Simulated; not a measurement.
**C2H2AlF: one molecule under many settings**

How do the results and run time of C2H2AlF respond when the settings are drawn wide?

Program: an electronic-structure code, Gaussian basis. Level of theory: the settings change from run to run. These are calculated values, not measurements.

## (1) The molecule

The structure was relaxed beforehand with PBE0-D4 in a triple-zeta def2 set.

SMILES `FC#[C][AlH2]`, 6 atoms, charge 0, spin multiplicity 1.

Atoms are counted from 1 here; the program's logs count them from 0.

Bond lengths: F1–C2 1.267 Å, C2–C3 1.210 Å, C3–Al4 1.895 Å, Al4–H5 1.580 Å, Al4–H6 1.580 Å. Angles: F1–C2–C3 180.0°, C2–C3–Al4 179.8°, C3–Al4–H5 118.9°, C3–Al4–H6 118.9°, H5–Al4–H6 122.3°.

## (2) B2GP-PLYP/def2-mTZVPP

Set apart from the defaults: relativity set to none.

The input, in.yaml:

```yaml
crystal:
  periodic: [false, false, false]
  atoms:
    - {symbol: F, position_ang: [2.376174, 1.687464, 0.936300]}
    - {symbol: C, position_ang: [1.395402, 0.986670, 0.545987]}
    - {symbol: C, position_ang: [0.458807, 0.317876, 0.173344]}
    - {symbol: Al, position_ang: [-1.003756, -0.735932, -0.410571]}
    - {symbol: H, position_ang: [-1.081973, -1.155350, -1.931781]}
    - {symbol: H, position_ang: [-2.102554, -1.164828, 0.640521]}
basis:
  gaussian: {orbitals: def2-mTZVPP}
hamiltonian: {xc: {name: B2GP-PLYP}, pseudopotentials: {relativity: none}}
```

Launch:

```sh
$ dft run in.yaml --threads 2 --pin off --events-out ev --progress --plain --max-ram 4352MiB
```

The log of the run:

```text
Functional definition: B2GP-PLYP
  name "B2GP-PLYP"
  cite "Karton, Tarnopolsky, Lamère, Schatz & Martin, J. Phys. Chem. A 112, 12868 (2008) doi:10.1021/jp801805p"
  cite "Becke, Phys. Rev. A 38, 3098 (1988) doi:10.1103/PhysRevA.38.3098"
  cite "Lee, Yang & Parr, Phys. Rev. B 37, 785 (1988) doi:10.1103/PhysRevB.37.785"
  parameter a = 0.65
  parameter c = 0.36
  exchange = (1 - a)*b88_x + a*exact_x
  correlation = (1 - c)*lyp_c + c*(mp2_os + mp2_ss)
851 factors; integrals over basis functions are off by at most 1.1e-3 eV
mean field evaluation 1: about -11400.7494 eV, gradient 3.8e1 eV
mean field evaluation 2: about -11400.8474 eV, gradient 3.7e1 eV
mean field evaluation 4: about -11403.8670 eV, gradient 7.6e0 eV
mean field evaluation 8: about -11404.0073 eV, gradient 2.8e-1 eV
mean field evaluation 16: about -11404.0075 eV, gradient 1.8e-4 eV
mean field -11404.00751652 eV, -419.0895463181 hartree, gradient 4.8e-6 eV, S^2 0.000000; 0 other end points of the search recorded, 0 dependent functions left out
8 core orbitals not correlated: weight in the atoms' cores, before any rotation towards them, 1.000 or more for the frozen orbitals, at most 0.000 for the correlated occupied ones
reference -11404.00763254 eV, -419.0895505818 hartree; 10, 10 occupied and 76, 76 virtual orbitals, 851 factors
second order -16.63945191 eV of doubles, -0.00000000 eV of singles
Total energy: -11409.99783523 eV, -419.3096864702 hartree
```

Wall time 1.7 s (2 threads of Arm Neoverse V1, shared host).

## (3) SVWN5/6-31G*

This run has density fitting with def2-universal-jkfit.

in.yaml, as its differences from that of step 2:

```diff
@@ -10,3 +10,3 @@
 basis:
-  gaussian: {orbitals: def2-mTZVPP}
-hamiltonian: {xc: {name: B2GP-PLYP}, pseudopotentials: {relativity: none}}
+  gaussian: {orbitals: "6-31G*", fitting: {mean_field: def2-universal-jkfit}}
+hamiltonian: {xc: {name: SVWN5}}
```

The command is unchanged.

The log of the run:

```text
Functional definition: SVWN5
  name "SVWN5"
  cite "Dirac, Proc. Camb. Phil. Soc. 26, 376 (1930) doi:10.1017/S0305004100016108"
  cite "Slater, Phys. Rev. 81, 385 (1951) doi:10.1103/PhysRev.81.385"
  cite "Vosko, Wilk & Nusair, Can. J. Phys. 58, 1200 (1980) doi:10.1139/p80-159"
  exchange = slater_x
  correlation = vwn5_c
391 factors; integrals over basis functions are off by at most 9.6e-2 eV
mean field evaluation 1: about -11343.7031 eV, gradient 5.7e1 eV
mean field evaluation 2: about -11318.0623 eV, gradient 1.1e2 eV
mean field evaluation 4: about -11351.1978 eV, gradient 9.6e0 eV
mean field evaluation 8: about -11351.4782 eV, gradient 1.8e-1 eV
mean field -11351.47834148 eV, -417.1591347409 hartree, gradient 2.7e-5 eV, S^2 0.000000; 0 other end points of the search recorded, 0 dependent functions left out
reference -11351.47837929 eV, -417.1591361305 hartree; 18, 18 occupied and 50, 50 virtual orbitals, 391 factors
Total energy: -11351.47837929 eV, -417.1591361305 hartree
```

Run time: 0.4 s. Hardware: 2 threads of Arm Neoverse V1, shared host.

## (4) wPBEh/6-31G*

Set apart from the defaults: high accuracy, the search for lower states set to off.

in.yaml, as its differences from that of step 3:

```diff
@@ -10,3 +10,6 @@
 basis:
-  gaussian: {orbitals: "6-31G*", fitting: {mean_field: def2-universal-jkfit}}
-hamiltonian: {xc: {name: SVWN5}}
+  gaussian: {orbitals: "6-31G*"}
+hamiltonian: {xc: {name: wPBEh}}
+accuracy: high
+scf: {lower_state_search: off}
+output: {forces: true}
```

Same command.

The log of the run, shortened:

```text
Functional definition: wPBEh
  name "wPBEh"
  cite "Heyd, Scuseria & Ernzerhof, J. Chem. Phys. 118, 8207 (2003) doi:10.1063/1.1564060"
  cite "Krukau, Vydrov, Izmaylov & Scuseria, J. Chem. Phys. 125, 224106 (2006) doi:10.1063/1.2404663"
  cite "Heyd & Scuseria, J. Chem. Phys. 120, 7274 (2004) doi:10.1063/1.1668634"
  cite "Ernzerhof & Perdew, J. Chem. Phys. 109, 3313 (1998) doi:10.1063/1.476928"
  cite "Perdew, Burke & Ernzerhof, Phys. Rev. Lett. 77, 3865 (1996) doi:10.1103/PhysRevLett.77.3865"
  parent pbe
[...]
1324 factors; integrals over basis functions are off by at most 3.8e-9 eV
92 factors; integrals over basis functions are off by at most 1.2e-9 eV
[...]
mean field -11409.43630047 eV, -419.2890504486 hartree, gradient 8.8e-9 eV, S^2 0.000000; 0 other end points of the search recorded, 0 dependent functions left out
[...]
reference -11409.43630427 eV, -419.2890505881 hartree; 18, 18 occupied and 50, 50 virtual orbitals, 1324 factors
Total energy: -11409.43630427 eV, -419.2890505881 hartree
Atom 0 at     2.376174     1.687464     0.936300 Å, force     0.412297     0.295685     0.164412 eV/Å
Atom 1 at     1.395402     0.986670     0.545987 Å, force     0.204833     0.147408     0.081592 eV/Å
Atom 2 at     0.458807     0.317876     0.173344 Å, force    -0.586816    -0.423547    -0.234282 eV/Å
Atom 3 at    -1.003756    -0.735932    -0.410571 Å, force     0.066023     0.050011     0.026703 eV/Å
Atom 4 at    -1.081973    -1.155350    -1.931781 Å, force    -0.010719    -0.034472    -0.113772 eV/Å
Atom 5 at    -2.102554    -1.164828     0.640521 Å, force    -0.085617    -0.035084     0.075347 eV/Å
Dipole moment:     0.057515     0.040518     0.022797 e Å
Checks for a lower state left out: stability, starts, cluster_reference, orbital_swaps, neighbouring_geometries, increment
```

Run time: 2.6 s. Hardware: 2 threads of Arm Neoverse V1, shared host.

Largest force 0.761 eV/Å, dipole 0.36 D.

## (5) r2SCAN/6-31G

This run has D4 dispersion.

in.yaml, as its differences from that of step 4:

```diff
@@ -10,6 +10,4 @@
 basis:
-  gaussian: {orbitals: "6-31G*"}
-hamiltonian: {xc: {name: wPBEh}}
-accuracy: high
-scf: {lower_state_search: off}
+  gaussian: {orbitals: 6-31G}
+hamiltonian: {xc: {name: r2SCAN}, dispersion: d4}
 output: {forces: true}
```

The command is unchanged.

The log of the run, shortened:

```text
Functional definition: r2SCAN
  name "r2SCAN"
  cite "Furness, Kaplan, Ning, Perdew & Sun, J. Phys. Chem. Lett. 11, 8208 (2020) doi:10.1021/acs.jpclett.0c02405"
  cite "Furness, Kaplan, Ning, Perdew & Sun, J. Phys. Chem. Lett. 11, 9248 (2020) doi:10.1021/acs.jpclett.0c03077"
  parent r2scan
[...]
531 factors; integrals over basis functions are off by at most 1.6e-4 eV
[...]
mean field -11411.99066255 eV, -419.3829215236 hartree, gradient 6.9e-5 eV, S^2 0.000000; 0 other end points of the search recorded, 0 dependent functions left out
[...]
reference -11411.99067470 eV, -419.3829219701 hartree; 18, 18 occupied and 26, 26 virtual orbitals, 531 factors
Total energy: -11412.01201870 eV, -419.3837063476 hartree
Atom 0 at     2.376174     1.687464     0.936300 Å, force     2.284231     1.633230     0.909396 eV/Å
Atom 1 at     1.395402     0.986670     0.545987 Å, force    -0.847784    -0.604170    -0.337334 eV/Å
Atom 2 at     0.458807     0.317876     0.173344 Å, force    -1.273802    -0.914851    -0.507612 eV/Å
Atom 3 at    -1.003756    -0.735932    -0.410571 Å, force     0.066591     0.051388     0.027142 eV/Å
Atom 4 at    -1.081973    -1.155350    -1.931781 Å, force    -0.017425    -0.081936    -0.290927 eV/Å
Atom 5 at    -2.102554    -1.164828     0.640521 Å, force    -0.211810    -0.083661     0.199335 eV/Å
Dipole moment:     0.003152     0.001346     0.001092 e Å
```

Run time: 1.5 s. Hardware: 2 threads of Arm Neoverse V1, shared host.

Largest force 2.952 eV/Å, dipole 0.02 D.

## (6) SPW92/cc-pVDZ

This run has charge +1, multiplicity 2, restricted open-shell orbitals, finite nuclei, relativity set to scalar, high accuracy.

in.yaml, as its differences from that of step 5:

```diff
@@ -10,4 +10,7 @@
 basis:
-  gaussian: {orbitals: 6-31G}
-hamiltonian: {xc: {name: r2SCAN}, dispersion: d4}
+  gaussian: {orbitals: cc-pVDZ, nuclear_model: gaussian}
+total_charge: 1
+magnetization: {spin_polarized: false, initial_magnetization: 1}
+hamiltonian: {xc: {name: SPW92}, pseudopotentials: {relativity: scalar}}
+accuracy: high
 output: {forces: true}
```

The command is unchanged.

The log of the run, shortened:

```text
Functional definition: SPW92
  name "SPW92"
  cite "Dirac, Proc. Camb. Phil. Soc. 26, 376 (1930) doi:10.1017/S0305004100016108"
  cite "Slater, Phys. Rev. 81, 385 (1951) doi:10.1103/PhysRev.81.385"
  cite "Perdew & Wang, Phys. Rev. B 45, 13244 (1992) doi:10.1103/PhysRevB.45.13244"
[...]
1450 factors; integrals over basis functions are off by at most 3.2e-9 eV
[...]
mean field -11355.57205626 eV, -417.3095759844 hartree, gradient 1.6e-8 eV, S^2 0.750000; 6 other end points of the search recorded, 0 dependent functions left out
[...]
reference -11355.57205975 eV, -417.3095761126 hartree; 18, 17 occupied and 52, 53 virtual orbitals, 1450 factors
Total energy: -11355.57205975 eV, -417.3095761126 hartree
Relativity: scalar
Atom 0 at     2.376174     1.687464     0.936300 Å, force    -1.434247    -1.023827    -0.570742 eV/Å
Atom 1 at     1.395402     0.986670     0.545987 Å, force     4.634444     3.311773     1.844847 eV/Å
Atom 2 at     0.458807     0.317876     0.173344 Å, force    -3.191018    -2.283970    -1.271159 eV/Å
Atom 3 at    -1.003756    -0.735932    -0.410571 Å, force     0.535388     0.388958     0.214810 eV/Å
Atom 4 at    -1.081973    -1.155350    -1.931781 Å, force    -0.072727    -0.194594    -0.611766 eV/Å
Atom 5 at    -2.102554    -1.164828     0.640521 Å, force    -0.471841    -0.198340     0.394011 eV/Å
Dipole moment:    -0.583922    -0.420021    -0.232947 e Å
```

Run time: 4.4 s. Hardware: 2 threads of Arm Neoverse V1, shared host.

Largest force 5.987 eV/Å.

## (7) wB97X/def2-TZVP

Options: a point charge of -1.00 e beside it, the search for lower states set to full.

in.yaml, as its differences from that of step 6:

```diff
@@ -10,7 +10,5 @@
 basis:
-  gaussian: {orbitals: cc-pVDZ, nuclear_model: gaussian}
-total_charge: 1
-magnetization: {spin_polarized: false, initial_magnetization: 1}
-hamiltonian: {xc: {name: SPW92}, pseudopotentials: {relativity: scalar}}
-accuracy: high
+  gaussian: {orbitals: def2-TZVP, point_charges: [{charge: -1.00, position_ang: [5.233, -0.119, -0.118]}]}
+hamiltonian: {xc: {name: wB97X}}
+scf: {lower_state_search: full}
 output: {forces: true}
```

The command is unchanged.

The log of the run, shortened:

```text
Functional definition: wB97X
  name "wB97X"
  cite "Chai & Head-Gordon, J. Chem. Phys. 128, 084106 (2008) doi:10.1063/1.2834918"
  cite "Becke, J. Chem. Phys. 107, 8554 (1997) doi:10.1063/1.475007"
[...]
  # The coefficients of nought are those of the uniform gas.
[...]
      + exact_x_lr(omega)
[...]
      + integral(e_c_pw_opposite_spin*poly(b97_u_opposite, 1, cos1, cos2, cos3, cos4))
863 factors; their error is unknown
209 factors; integrals over basis functions are off by at most 1.1e-5 eV
[...]
mean field -11418.42731097 eV, -419.6194639901 hartree, gradient 5.9e-5 eV, S^2 0.000000; 0 other end points of the search recorded, 0 dependent functions left out
[...]
reference -11418.42727832 eV, -419.6194627901 hartree; 18, 18 occupied and 124, 124 virtual orbitals, 863 factors
Total energy: -11418.42727832 eV, -419.6194627901 hartree
Atom 0 at     2.376174     1.687464     0.936300 Å, force    -0.305113    -0.219831    -0.130958 eV/Å
Atom 1 at     1.395402     0.986670     0.545987 Å, force     0.270052    -0.055385    -0.023050 eV/Å
Atom 2 at     0.458807     0.317876     0.173344 Å, force    -0.218786     0.093272     0.046195 eV/Å
Atom 3 at    -1.003756    -0.735932    -0.410571 Å, force     0.558521     0.202789     0.096931 eV/Å
Atom 4 at    -1.081973    -1.155350    -1.931781 Å, force    -0.139822    -0.025388     0.035377 eV/Å
Atom 5 at    -2.102554    -1.164828     0.640521 Å, force    -0.082304    -0.033725    -0.055560 eV/Å
Dipole moment:     0.306559     0.078723     0.038982 e Å
```

Run time: 5.5 s. Hardware: 2 threads of Arm Neoverse V1, shared host; peak memory 0.28 GiB.

Largest force 0.602 eV/Å, dipole 1.53 D.

## (8) PBE0-DH/x2c-TZVPPall

in.yaml, as its differences from that of step 7:

```diff
@@ -10,5 +10,4 @@
 basis:
-  gaussian: {orbitals: def2-TZVP, point_charges: [{charge: -1.00, position_ang: [5.233, -0.119, -0.118]}]}
-hamiltonian: {xc: {name: wB97X}}
-scf: {lower_state_search: full}
+  gaussian: {orbitals: x2c-TZVPPall}
+hamiltonian: {xc: {name: PBE0-DH}}
 output: {forces: true}
```

The command is unchanged.

The log of the run, shortened:

```text
Functional definition: PBE0-DH
  name "PBE0-DH"
  cite "Brémond & Adamo, J. Chem. Phys. 135, 024106 (2011) doi:10.1063/1.3604569"
  cite "Perdew, Burke & Ernzerhof, Phys. Rev. Lett. 77, 3865 (1996) doi:10.1103/PhysRevLett.77.3865"
[...]
1002 factors; integrals over basis functions are off by at most 1.1e-3 eV
[...]
mean field -11423.10585133 eV, -419.7913971772 hartree, gradient 2.0e-6 eV, S^2 0.000000; 0 other end points of the search recorded, 0 dependent functions left out
8 core orbitals not correlated: weight in the atoms' cores, before any rotation towards them, 1.000 or more for the frozen orbitals, at most 0.000 for the correlated occupied ones
reference -11423.10587161 eV, -419.7913979224 hartree; 10, 10 occupied and 145, 145 virtual orbitals, 1002 factors
second order -20.77188129 eV of doubles, -0.00000000 eV of singles
[...]
Total energy: -11425.70235677 eV, -419.8868169921 hartree
Relativity: scalar
Atom 0 at     2.376174     1.687464     0.936300 Å, force    -0.186901    -0.132517    -0.074095 eV/Å
Atom 1 at     1.395402     0.986670     0.545987 Å, force    -0.021896    -0.014754    -0.008565 eV/Å
Atom 2 at     0.458807     0.317876     0.173344 Å, force     0.165482     0.114161     0.065026 eV/Å
Atom 3 at    -1.003756    -0.735932    -0.410571 Å, force    -0.027435    -0.017719    -0.010671 eV/Å
Atom 4 at    -1.081973    -1.155350    -1.931781 Å, force     0.001907     0.025070     0.098367 eV/Å
Atom 5 at    -2.102554    -1.164828     0.640521 Å, force     0.068842     0.025759    -0.070061 eV/Å
Dipole moment:     0.014006     0.009315     0.005461 e Å
```

It took 8 s on 2 threads of Arm Neoverse V1, shared host; peak memory 0.52 GiB.

Largest force 0.241 eV/Å, dipole 0.08 D.

## (9) PBE/def2-TZVPP

This run has charge +1, multiplicity 2, coordinates scaled by 0.96, a grid of angular degree 47.

The input, in.yaml:

```yaml
crystal:
  periodic: [false, false, false]
  atoms:
    - {symbol: F, position_ang: [2.281127, 1.619966, 0.898848]}
    - {symbol: C, position_ang: [1.339586, 0.947203, 0.524147]}
    - {symbol: C, position_ang: [0.440455, 0.305161, 0.166410]}
    - {symbol: Al, position_ang: [-0.963606, -0.706495, -0.394148]}
    - {symbol: H, position_ang: [-1.038694, -1.109136, -1.854510]}
    - {symbol: H, position_ang: [-2.018452, -1.118235, 0.614900]}
basis:
  gaussian: {orbitals: def2-TZVPP, final_grid: {core_spheres: 20, valence_spheres: 16, degree: 47}}
total_charge: 1
magnetization: {spin_polarized: true, initial_magnetization: 1}
hamiltonian: {xc: {name: PBE}}
output: {forces: true}
```

Launched as before.

The log of the run, shortened:

```text
Functional definition: PBE
  name "PBE"
  cite "Perdew, Burke & Ernzerhof, Phys. Rev. Lett. 77, 3865 (1996) doi:10.1103/PhysRevLett.77.3865"
  parent pbe
[...]
903 factors; their error is unknown
[...]
mean field -11400.44027892 eV, -418.9584527545 hartree, gradient 3.0e-5 eV, S^2 0.753534; 6 other end points of the search recorded, 0 dependent functions left out
[...]
reference -11400.44031766 eV, -418.9584541781 hartree; 18, 17 occupied and 145, 146 virtual orbitals, 903 factors
Total energy: -11400.44031766 eV, -418.9584541781 hartree
Atom 0 at     2.281127     1.619966     0.898848 Å, force     1.427766     1.020811     0.568153 eV/Å
Atom 1 at     1.339586     0.947203     0.524147 Å, force     5.707519     4.077941     2.271744 eV/Å
Atom 2 at     0.440455     0.305161     0.166410 Å, force    -5.892708    -4.206508    -2.344562 eV/Å
Atom 3 at    -0.963606    -0.706495    -0.394148 Å, force    -0.036160    -0.022051    -0.013295 eV/Å
Atom 4 at    -1.038694    -1.109136    -1.854510 Å, force    -0.135636    -0.430724    -1.419385 eV/Å
Atom 5 at    -2.018452    -1.118235     0.614900 Å, force    -1.070782    -0.439468     0.937344 eV/Å
Dipole moment:    -0.475234    -0.341923    -0.189586 e Å
```

Run time: 12 s. Hardware: 2 threads of Arm Neoverse V1, shared host; peak memory 0.36 GiB.

Largest force 7.610 eV/Å, ⟨S²⟩ 0.754.

## (10) r2SCANh/aug-cc-pVTZ

This run has charge +1, multiplicity 2, a point charge of -1.00 e beside it, high accuracy.

The input, in.yaml:

```yaml
crystal:
  periodic: [false, false, false]
  atoms:
    - {symbol: F, position_ang: [2.376174, 1.687464, 0.936300]}
    - {symbol: C, position_ang: [1.395402, 0.986670, 0.545987]}
    - {symbol: C, position_ang: [0.458807, 0.317876, 0.173344]}
    - {symbol: Al, position_ang: [-1.003756, -0.735932, -0.410571]}
    - {symbol: H, position_ang: [-1.081973, -1.155350, -1.931781]}
    - {symbol: H, position_ang: [-2.102554, -1.164828, 0.640521]}
basis:
  gaussian: {orbitals: aug-cc-pVTZ, point_charges: [{charge: -1.00, position_ang: [6.540, 0.547, 0.432]}]}
total_charge: 1
magnetization: {spin_polarized: true, initial_magnetization: 1}
hamiltonian: {xc: {name: r2SCANh}}
accuracy: high
output: {forces: true}
```

Launched as before.

The log of the run, shortened:

```text
Functional definition: r2SCANh
  name "r2SCANh"
  cite "Bursch, Neugebauer, Ehlert & Grimme, J. Chem. Phys. 156, 134105 (2022) doi:10.1063/5.0086040"
  cite "Furness, Kaplan, Ning, Perdew & Sun, J. Phys. Chem. Lett. 11, 8208 (2020) doi:10.1021/acs.jpclett.0c02405"
  cite "Furness, Kaplan, Ning, Perdew & Sun, J. Phys. Chem. Lett. 11, 9248 (2020) doi:10.1021/acs.jpclett.0c03077"
  parent r2scan
[...]
3391 factors; integrals over basis functions are off by at most 3.1e-9 eV
[...]
mean field -11408.46108750 eV, -419.2532120330 hartree, gradient 2.1e-8 eV, S^2 0.758843; 3 other end points of the search recorded, 0 dependent functions left out
[...]
reference -11408.46109218 eV, -419.2532122051 hartree; 18, 17 occupied and 216, 217 virtual orbitals, 3391 factors
Total energy: -11408.46109218 eV, -419.2532122051 hartree
Atom 0 at     2.376174     1.687464     0.936300 Å, force    -2.245854    -1.697607    -0.927101 eV/Å
Atom 1 at     1.395402     0.986670     0.545987 Å, force     5.038077     3.408613     1.888913 eV/Å
Atom 2 at     0.458807     0.317876     0.173344 Å, force    -2.271643    -1.577665    -0.889368 eV/Å
Atom 3 at    -1.003756    -0.735932    -0.410571 Å, force    -0.145756    -0.230168    -0.083693 eV/Å
Atom 4 at    -1.081973    -1.155350    -1.931781 Å, force     0.079554     0.031555    -0.147124 eV/Å
Atom 5 at    -2.102554    -1.164828     0.640521 Å, force    -0.032471     0.039466     0.155797 eV/Å
Dipole moment:    -0.109013    -0.154126    -0.088510 e Å
```

Wall time 69 s (2 threads of Arm Neoverse V1, shared host); peak memory 1.7 GiB.

Largest force 6.369 eV/Å, ⟨S²⟩ 0.759.

## (11) The runs in one table

| level | charge | multiplicity | geometry | functions | energy (eV) | time |
| --- | --- | --- | --- | --- | --- | --- |
| B2GP-PLYP/def2-mTZVPP | 0 | 1 | relaxed | 94 | -11409.998 | 1.7 s |
| SVWN5/6-31G* | 0 | 1 | relaxed | 68 | -11351.478 | 0.4 s |
| wPBEh/6-31G* | 0 | 1 | relaxed | 68 | -11409.436 | 2.6 s |
| r2SCAN/6-31G | 0 | 1 | relaxed | 44 | -11412.012 | 1.5 s |
| SPW92/cc-pVDZ | 1 | 2 | relaxed | 70 | -11355.572 | 4.4 s |
| wB97X/def2-TZVP | 0 | 1 | relaxed, point charge | 142 | -11418.427 | 5.5 s |
| PBE0-DH/x2c-TZVPPall | 0 | 1 | relaxed | 163 | -11425.702 | 8 s |
| PBE/def2-TZVPP | 1 | 2 | scaled | 163 | -11400.440 | 12 s |
| r2SCANh/aug-cc-pVTZ | 1 | 2 | relaxed, point charge | 234 | -11408.461 | 69 s |

## (12) What came out

```
                                         quantity                      value
                                             runs                          9
                                         quickest        SVWN5/6-31G*, 0.4 s
                                          slowest  r2SCANh/aug-cc-pVTZ, 69 s
spread of total energies, same state and geometry                    74.2 eV
                  dipole, same state and geometry             0.02 to 0.36 D
```

**Reading.** r2SCANh/aug-cc-pVTZ took 171 times as long as SVWN5/6-31G*. The jobs differ in tasks and options as well as level. Total energies at one charge and spin differ by 74 eV between levels, so only differences within one level mean anything. Some of these runs are scalar-relativistic and others not, which shifts the totals of all-electron atoms past neon by eV; core potentials, where a basis has them, take the core out of the total altogether. At the PBE0-D4/def2-TZVP geometry and in the same state, runs without warnings or point charges leave forces up to 2.95 eV/Å (r2SCAN/6-31G).
